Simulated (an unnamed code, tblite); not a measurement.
## A script for Rb₃Sb₂Au₃ (GFN1-xTB)

These are simulated results from tblite 0.8.0, not measurements. The cell began as a measured structure and was relaxed with r2SCAN in plane waves (unnamed code). All runs are without spin polarisation.

Space group R-3m (No. 166), trigonal; conventional cell a = 6.535 Å, c = 21.864 Å, 33.69 Å³ an atom. Around Rb lie 6 Au at 4.10 Å and 6 Sb at 4.16 Å and 6 Rb at 4.22 Å; around Rb lie 4 Rb at 3.53–4.22 Å and 4 Sb at 3.64–3.77 Å and 6 Au at 3.71 Å; around Sb lie 3 Au at 2.67 Å and 7 Rb at 3.64–4.16 Å; around Au lie 2 Sb at 2.67 Å and 6 Rb at 3.71–4.10 Å.

tblite solves periodic systems at the zone centre alone, so the script builds a cluster of 2×2×1 conventional cells (96 atoms), which folds in a coarse mesh of k points.

run.py reads:

```python
import json
from ase import Atoms
from ase.build import make_supercell
from ase.units import Bohr, GPa, Hartree
from tblite.interface import Calculator

atoms = Atoms(['Rb', 'Rb', 'Rb', 'Sb', 'Sb', 'Au', 'Au', 'Au'],
              cell=[[3.26739237, 1.88642987, 7.28816164], [-3.26739237, 1.88642987, 7.28816164], [0.0, -3.77285973, 7.28816164]],
              scaled_positions=[[0.5, 0.5, 0.5], [0.080660562, 0.080660562, 0.080660562], [0.919339438, 0.919339438, 0.919339438], [0.247068009, 0.247068009, 0.247068009], [0.752931991, 0.752931991, 0.752931991], [0.5, 0.5, 0.0], [0.0, 0.5, 0.5], [0.5, 0.0, 0.5]],
              pbc=True)
cluster = make_supercell(atoms, [[2, -2, 0], [0, 2, -2], [1, 1, 1]])
calc = Calculator('GFN1-xTB', cluster.numbers, cluster.positions / Bohr, lattice=cluster.cell[:] / Bohr, periodic=cluster.pbc)
calc.set('temperature', 0.02 / Hartree)
calc.set('max-iter', 150)
res = calc.singlepoint()
levels = res.get('orbital-energies') * Hartree
nv = round(res.get('orbital-occupations').sum() / 2)
cells = len(cluster) // len(atoms)
out = {'energy_per_cell': res.get('energy') * Hartree / cells, 'homo': levels[nv - 1], 'lumo': levels[nv],
       'stress': (-res.get('virial') * Hartree / cluster.get_volume() / GPa).tolist(), 'charges': res.get('charges')[:len(atoms)].tolist(), 'electrons': 2 * nv / cells}
json.dump(out, open('results.json', 'w'))
for key, value in out.items():
    print(key, value)
```

Command: `python run.py`.

The log:

```
------------------------------------------------------------
  cycle        total energy    energy error   density error
------------------------------------------------------------
      1      55.24496256848   5.5497677E+01   8.8233335E-01
      2      10828.44407421   1.0773199E+04   4.2994011E+00
      3      2195.624660229  -8.6328194E+03   1.7407950E+00
      4     -199.5586474071  -2.3951833E+03   4.2562200E-01
      5      6086.086702271   6.2856453E+03   2.5569295E+00
      6      631.4384819704  -5.4546482E+03   9.3715957E-01
      7      1968.295887598   1.3368574E+03   2.3668677E+00
      8      20.90498618811  -1.9473909E+03   4.8092992E-01
      9     -47.17869960565  -6.8083686E+01   4.1716050E-01
     10     -23.14976509786   2.4028935E+01   4.1671401E-01
     11     -46.74417908770  -2.3594414E+01   3.9283689E-01
     12     -60.45301347583  -1.3708834E+01   3.7849682E-01
     13     -71.47964875210  -1.1026635E+01   3.6324183E-01
     14     -78.24633533627  -6.7666866E+00   3.5198446E-01
     15     -85.44477646301  -7.1984411E+00   3.4070708E-01
     16     -105.6447476383  -2.0199971E+01   3.1359703E-01
     17     -136.2557356169  -3.0610988E+01   2.7192200E-01
     18     -137.1188265255  -8.6309091E-01   2.7061917E-01
     19     -136.9087670193   2.1005951E-01   2.7096715E-01
     20     -152.4537544354  -1.5544987E+01   2.4242721E-01
     21     -168.5725428079  -1.6118788E+01   2.1172402E-01
     22     -185.2370376472  -1.6664495E+01   1.7445899E-01
     23     -197.0449862542  -1.1807949E+01   1.4181481E-01
     24     -199.6473923764  -2.6024061E+00   1.3214823E-01
     25     -213.1677074318  -1.3520315E+01   7.1465368E-02
     26     -214.8149965572  -1.6472891E+00   5.7228291E-02
     27     -216.7038480962  -1.8888515E+00   4.2273670E-02
     28     -217.3168224142  -6.1297432E-01   3.4029956E-02
     29     -217.7029059500  -3.8608354E-01   2.8107986E-02
     30     -217.7880465981  -8.5140648E-02   2.4645069E-02
     31     -218.1691744710  -3.8112787E-01   1.6796573E-02
     32     -218.2202507671  -5.1076296E-02   1.5234177E-02
     33     -218.2396408500  -1.9390083E-02   1.4542637E-02
     34     -218.2551209129  -1.5480063E-02   1.3386946E-02
     35     -218.2684565221  -1.3335609E-02   1.1525445E-02
     36     -218.2709934465  -2.5369244E-03   1.0333764E-02
     37     -218.2820726905  -1.1079244E-02   8.1776796E-03
     38     -218.2980397877  -1.5967097E-02   5.8012706E-03
     39     -218.3033772025  -5.3374148E-03   3.8416288E-03
     40     -218.3065857868  -3.2085843E-03   2.1652627E-03
     41     -218.3074426294  -8.5684266E-04   1.3327559E-03
     42     -218.3074043342   3.8295286E-05   8.9197545E-04
     43     -218.3078940045  -4.8967033E-04   2.6760323E-04
     44     -218.3079580794  -6.4074939E-05   2.3927046E-04
     45     -218.3079780763  -1.9996858E-05   1.7813402E-04
     46     -218.3079794929  -1.4166349E-06   6.7664142E-05
     47     -218.3079799073  -4.1435860E-07   4.5773659E-05
     48     -218.3079804917  -5.8442461E-07   3.4930772E-05
     49     -218.3079815133  -1.0216381E-06   1.3603920E-05
     50     -218.3079816985  -1.8519890E-07   6.4138115E-06
------------------------------------------------------------

energy_per_cell -495.03856351663154
homo 19.243341968500772
lumo 19.419777736024866
stress [[-3.7582460547743772, -0.00828727328361071, 0.00034790388378231696], [-0.008287273283610683, -3.7678137675447987, -0.00029428422108539724], [0.00034790388378235475, -0.0002942842210853201, 0.7684730482302402]]
charges [0.5262158646332048, 0.5361331404724006, 0.5287259202480143, -0.19155632020960797, -0.19110499181604235, -0.40974934933514584, -0.41115350754282654, -0.4114528227458423]
electrons 46.0
```

The cycle table is in hartree for the whole cluster, and the lines after it are in eV (the energy for one cell). The printed stress is in GPa and positive in compression, and the pressure is its mean diagonal.

GFN1-xTB gives a gap of 0.18 eV. On the same cell, plane-wave PBE (unnamed code, 6×6×6 k points and the special points) gives a gap of 1.16 eV and r2SCAN a gap of 1.39 eV; on shared hosts these took about 38 and 84 core-seconds on the 8-atom cell. Spin-orbit coupling, left out in all these runs, can cut or reorder the gap by tenths of an eV, up to about 1 eV with Pb or Bi. xTB was fitted to molecules, so gaps, charges and pressures of solids can be far off, and the gap also depends on the size of the cluster.

The same script was run on cells scaled at fixed shape and fractional coordinates:

```tsv
volume (Å³/atom)	energy (meV/atom)	pressure (GPa, positive in compression)	gap (eV)
29.65	6.4	3.39	0.48
31.67	-15.9	-0.10	0.32
33.69	0.0	-2.25	0.18
35.71	37.5	-3.57	0.08
37.73	88.0	-4.36	0.02
```

A Birch-Murnaghan fit puts the minimum at 31.68 Å³/atom, 6.0 % below the given cell, with a bulk modulus of 45.9 GPa at fixed shape.

xTB was fitted mostly to molecules, and a small cluster samples few k points, so gaps, pressures and kinks along a curve can be far from a solid's.

No spin-orbit coupling is included; it can move band edges with weight on the heavy atoms by tenths of an eV.
